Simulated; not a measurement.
# CH₅BN₂O: one molecule under many settings, part 2 of 2

Gaussian basis; the settings change from run to run. Earlier steps stand in the parts before.

## 9. B3LYP5/def2-mTZVP

This run has charge -1, multiplicity 2, restricted open-shell orbitals, the search for lower states set to off.

in.yaml

```yaml
crystal:
  periodic: [false, false, false]
  atoms:
    - {symbol: N, position_ang: [-0.112520, 1.077306, 1.535670]}
    - {symbol: B, position_ang: [-0.504477, 0.199119, 0.523013]}
    - {symbol: N, position_ang: [0.442859, -0.210135, -0.486152]}
    - {symbol: C, position_ang: [0.194448, -1.063307, -1.532676]}
    - {symbol: O, position_ang: [-0.852938, -1.602680, -1.768327]}
    - {symbol: H, position_ang: [0.807685, 1.470441, 1.635564]}
    - {symbol: H, position_ang: [-0.753900, 1.375669, 2.247724]}
    - {symbol: H, position_ang: [-1.617056, -0.216806, 0.483907]}
    - {symbol: H, position_ang: [1.390635, 0.135920, -0.466030]}
    - {symbol: H, position_ang: [1.088265, -1.216629, -2.169691]}
basis:
  gaussian: {orbitals: def2-mTZVP}
total_charge: -1
magnetization: {spin_polarized: false, initial_magnetization: 1}
hamiltonian: {xc: {name: B3LYP5}}
scf: {lower_state_search: off}
output: {forces: true}
```

On the command line:

```sh
$ dft run in.yaml --threads 2 --pin off --events-out ev --progress --plain --max-ram 4352MiB
```

The program printed:

```text
Functional definition: B3LYP5
  name "B3LYP5"
  cite "Stephens, Devlin, Chabalowski & Frisch, J. Phys. Chem. 98, 11623 (1994) doi:10.1021/j100096a001"
  cite "Becke, Phys. Rev. A 38, 3098 (1988) doi:10.1103/PhysRevA.38.3098"
  cite "Lee, Yang & Parr, Phys. Rev. B 37, 785 (1988) doi:10.1103/PhysRevB.37.785"
  cite "Vosko, Wilk & Nusair, Can. J. Phys. 58, 1200 (1980) doi:10.1139/p80-159"
  parameter a0 = 0.2
  parameter ax = 0.72
  parameter ac = 0.81
  exchange = (1 - a0 - ax)*slater_x + ax*b88_x + a0*exact_x
  correlation = (1 - ac)*vwn5_c + ac*lyp_c
these checks for a lower state are left out or cut short: stability, starts, cluster_reference, orbital_swaps, neighbouring_geometries, increment
1006 factors; their error is unknown
mean field evaluation 1: about -6813.7521 eV, gradient 6.0e1 eV
mean field evaluation 2: about -6798.9435 eV, gradient 1.0e2 eV
mean field evaluation 4: about -6819.5150 eV, gradient 2.0e1 eV
mean field evaluation 8: about -6820.2337 eV, gradient 1.3e1 eV
mean field evaluation 16: about -6820.8302 eV, gradient 3.9e0 eV
mean field -6820.91728842 eV, -250.6640869655 hartree, gradient 2.8e-6 eV, S^2 0.750000; 0 other end points of the search recorded, 0 dependent functions left out
the calculation of the forces begins
reference -6820.91755387 eV, -250.6640967207 hartree; 20, 19 occupied and 95, 96 virtual orbitals, 1006 factors
Total energy: -6820.91755387 eV, -250.6640967207 hartree
Atom 0 at    -0.112520     1.077306     1.535670 Å, force    -0.098601     0.480306     0.649696 eV/Å
Atom 1 at    -0.504477     0.199119     0.523013 Å, force     0.040941    -1.071479    -0.350669 eV/Å
Atom 2 at     0.442859    -0.210135    -0.486152 Å, force    -0.533141    -0.147481     0.033901 eV/Å
Atom 3 at     0.194448    -1.063307    -1.532676 Å, force     2.837643     1.481585     0.028024 eV/Å
Atom 4 at    -0.852938    -1.602680    -1.768327 Å, force    -3.025189    -1.774379    -0.639399 eV/Å
Atom 5 at     0.807685     1.470441     1.635564 Å, force     0.630696     0.280220     0.025836 eV/Å
Atom 6 at    -0.753900     1.375669     2.247724 Å, force    -0.271135     0.277584     0.360857 eV/Å
Atom 7 at    -1.617056    -0.216806     0.483907 Å, force    -0.173151     0.224695    -0.184633 eV/Å
Atom 8 at     1.390635     0.135920    -0.466030 Å, force     0.383224     0.290543     0.119907 eV/Å
Atom 9 at     1.088265    -1.216629    -2.169691 Å, force     0.208714    -0.041594    -0.043519 eV/Å
Dipole moment:     0.316311     0.246372    -0.022107 e Å
Checks for a lower state left out: stability, starts, cluster_reference, orbital_swaps, neighbouring_geometries, increment
```

Run time: 7 s. Hardware: 2 threads of Arm Neoverse N1, shared host.

Largest force 3.565 eV/Å.

## 10. B3LYP/aug-pcseg-2

This run has charge -1, multiplicity 2.

Edit in.yaml of step 9 so:

```diff
@@ -14,7 +14,5 @@
 basis:
-  gaussian: {orbitals: def2-mTZVP}
+  gaussian: {orbitals: aug-pcseg-2}
 total_charge: -1
-magnetization: {spin_polarized: false, initial_magnetization: 1}
-hamiltonian: {xc: {name: B3LYP5}}
-scf: {lower_state_search: off}
-output: {forces: true}
+magnetization: {spin_polarized: true, initial_magnetization: 1}
+hamiltonian: {xc: {name: B3LYP}}
```

Same command.

The program printed:

```text
Functional definition: B3LYP
  name "B3LYP"
  cite "Stephens, Devlin, Chabalowski & Frisch, J. Phys. Chem. 98, 11623 (1994) doi:10.1021/j100096a001"
  cite "Becke, Phys. Rev. A 38, 3098 (1988) doi:10.1103/PhysRevA.38.3098"
  cite "Lee, Yang & Parr, Phys. Rev. B 37, 785 (1988) doi:10.1103/PhysRevB.37.785"
  cite "Vosko, Wilk & Nusair, Can. J. Phys. 58, 1200 (1980) doi:10.1139/p80-159"
  parameter a0 = 0.2
  parameter ax = 0.72
  parameter ac = 0.81
  exchange = (1 - a0 - ax)*slater_x + ax*b88_x + a0*exact_x
  correlation = (1 - ac)*vwn_rpa_c + ac*lyp_c
1268 factors; their error is unknown
mean field evaluation 1: about -6817.3845 eV, gradient 4.6e1 eV
mean field evaluation 2: about -6707.3503 eV, gradient 1.2e2 eV
mean field evaluation 4: about -6825.4610 eV, gradient 8.2e0 eV
mean field evaluation 8: about -6827.2159 eV, gradient 2.1e0 eV
mean field evaluation 16: about -6827.2419 eV, gradient 6.8e-3 eV
mean field evaluation 32: about -6827.2419 eV, gradient 3.4e-5 eV
mean field evaluation 64: about -6827.0755 eV, gradient 7.6e-1 eV
a density is far from that of the atoms, so the factors are made again for it
2183 factors; integrals over basis functions are off by at most 9.1e-4 eV
mean field -6827.24210056 eV, -250.8965195248 hartree, gradient 2.4e-5 eV, S^2 0.750025; 0 other end points of the search recorded, 0 dependent functions left out
reference -6827.24238299 eV, -250.8965299038 hartree; 20, 19 occupied and 325, 326 virtual orbitals, 2183 factors
Total energy: -6827.24238299 eV, -250.8965299038 hartree
```

Run time: 4.2 min. Hardware: 2 threads of Arm Neoverse N1, shared host; peak memory 2.3 GiB.

⟨S²⟩ 0.750.

## 11. All runs side by side

```csv
level,charge,multiplicity,geometry,functions,energy (eV),time
BHLYP/def2-SVPD,0,1,"scaled, point charge",143,-6804.724,18 s
PBE0/6-31G,0,1,shaken,55,-6813.478,1.6 s
LC-wPBE/def2-TZVPD,-1,2,relaxed,233,-6821.564,32 s
rPW86-PBE/aug-pcseg-2,0,1,relaxed,345,-6841.451,32 s
wPBEh/def2-SVP,0,1,relaxed,95,-6811.829,11 s
wPBEh/def2-SVPD,0,1,relaxed,143,-6812.438,11 s
B3LYP/6-31G,0,1,relaxed,55,-6825.666,6.5 s
B3LYP5/def2-mTZVP,-1,2,relaxed,115,-6820.918,7 s
B3LYP/aug-pcseg-2,-1,2,relaxed,345,-6827.242,4.2 min
```

## 12. Outcome

This closing draws on all 2 parts.

| quantity | value |
| --- | --- |
| runs | 9 |
| quickest | PBE0/6-31G, 1.6 s |
| slowest | B3LYP/aug-pcseg-2, 4.2 min |
| spread of total energies, same state and geometry | 29.6 eV |
| dipole, same state and geometry | 4.89 to 5.21 D |

**Reading.** Run time spans a factor of 153, from PBE0/6-31G to B3LYP/aug-pcseg-2. The jobs differ in tasks and options as well as level. The totals spread over 30 eV; they can't be compared across methods or bases. At the PBE0-D4/def2-TZVP geometry and in the same state, runs without warnings or point charges leave forces up to 2.97 eV/Å (B3LYP/6-31G). At that geometry and state the dipole changes by 6 % between the lowest and highest value.
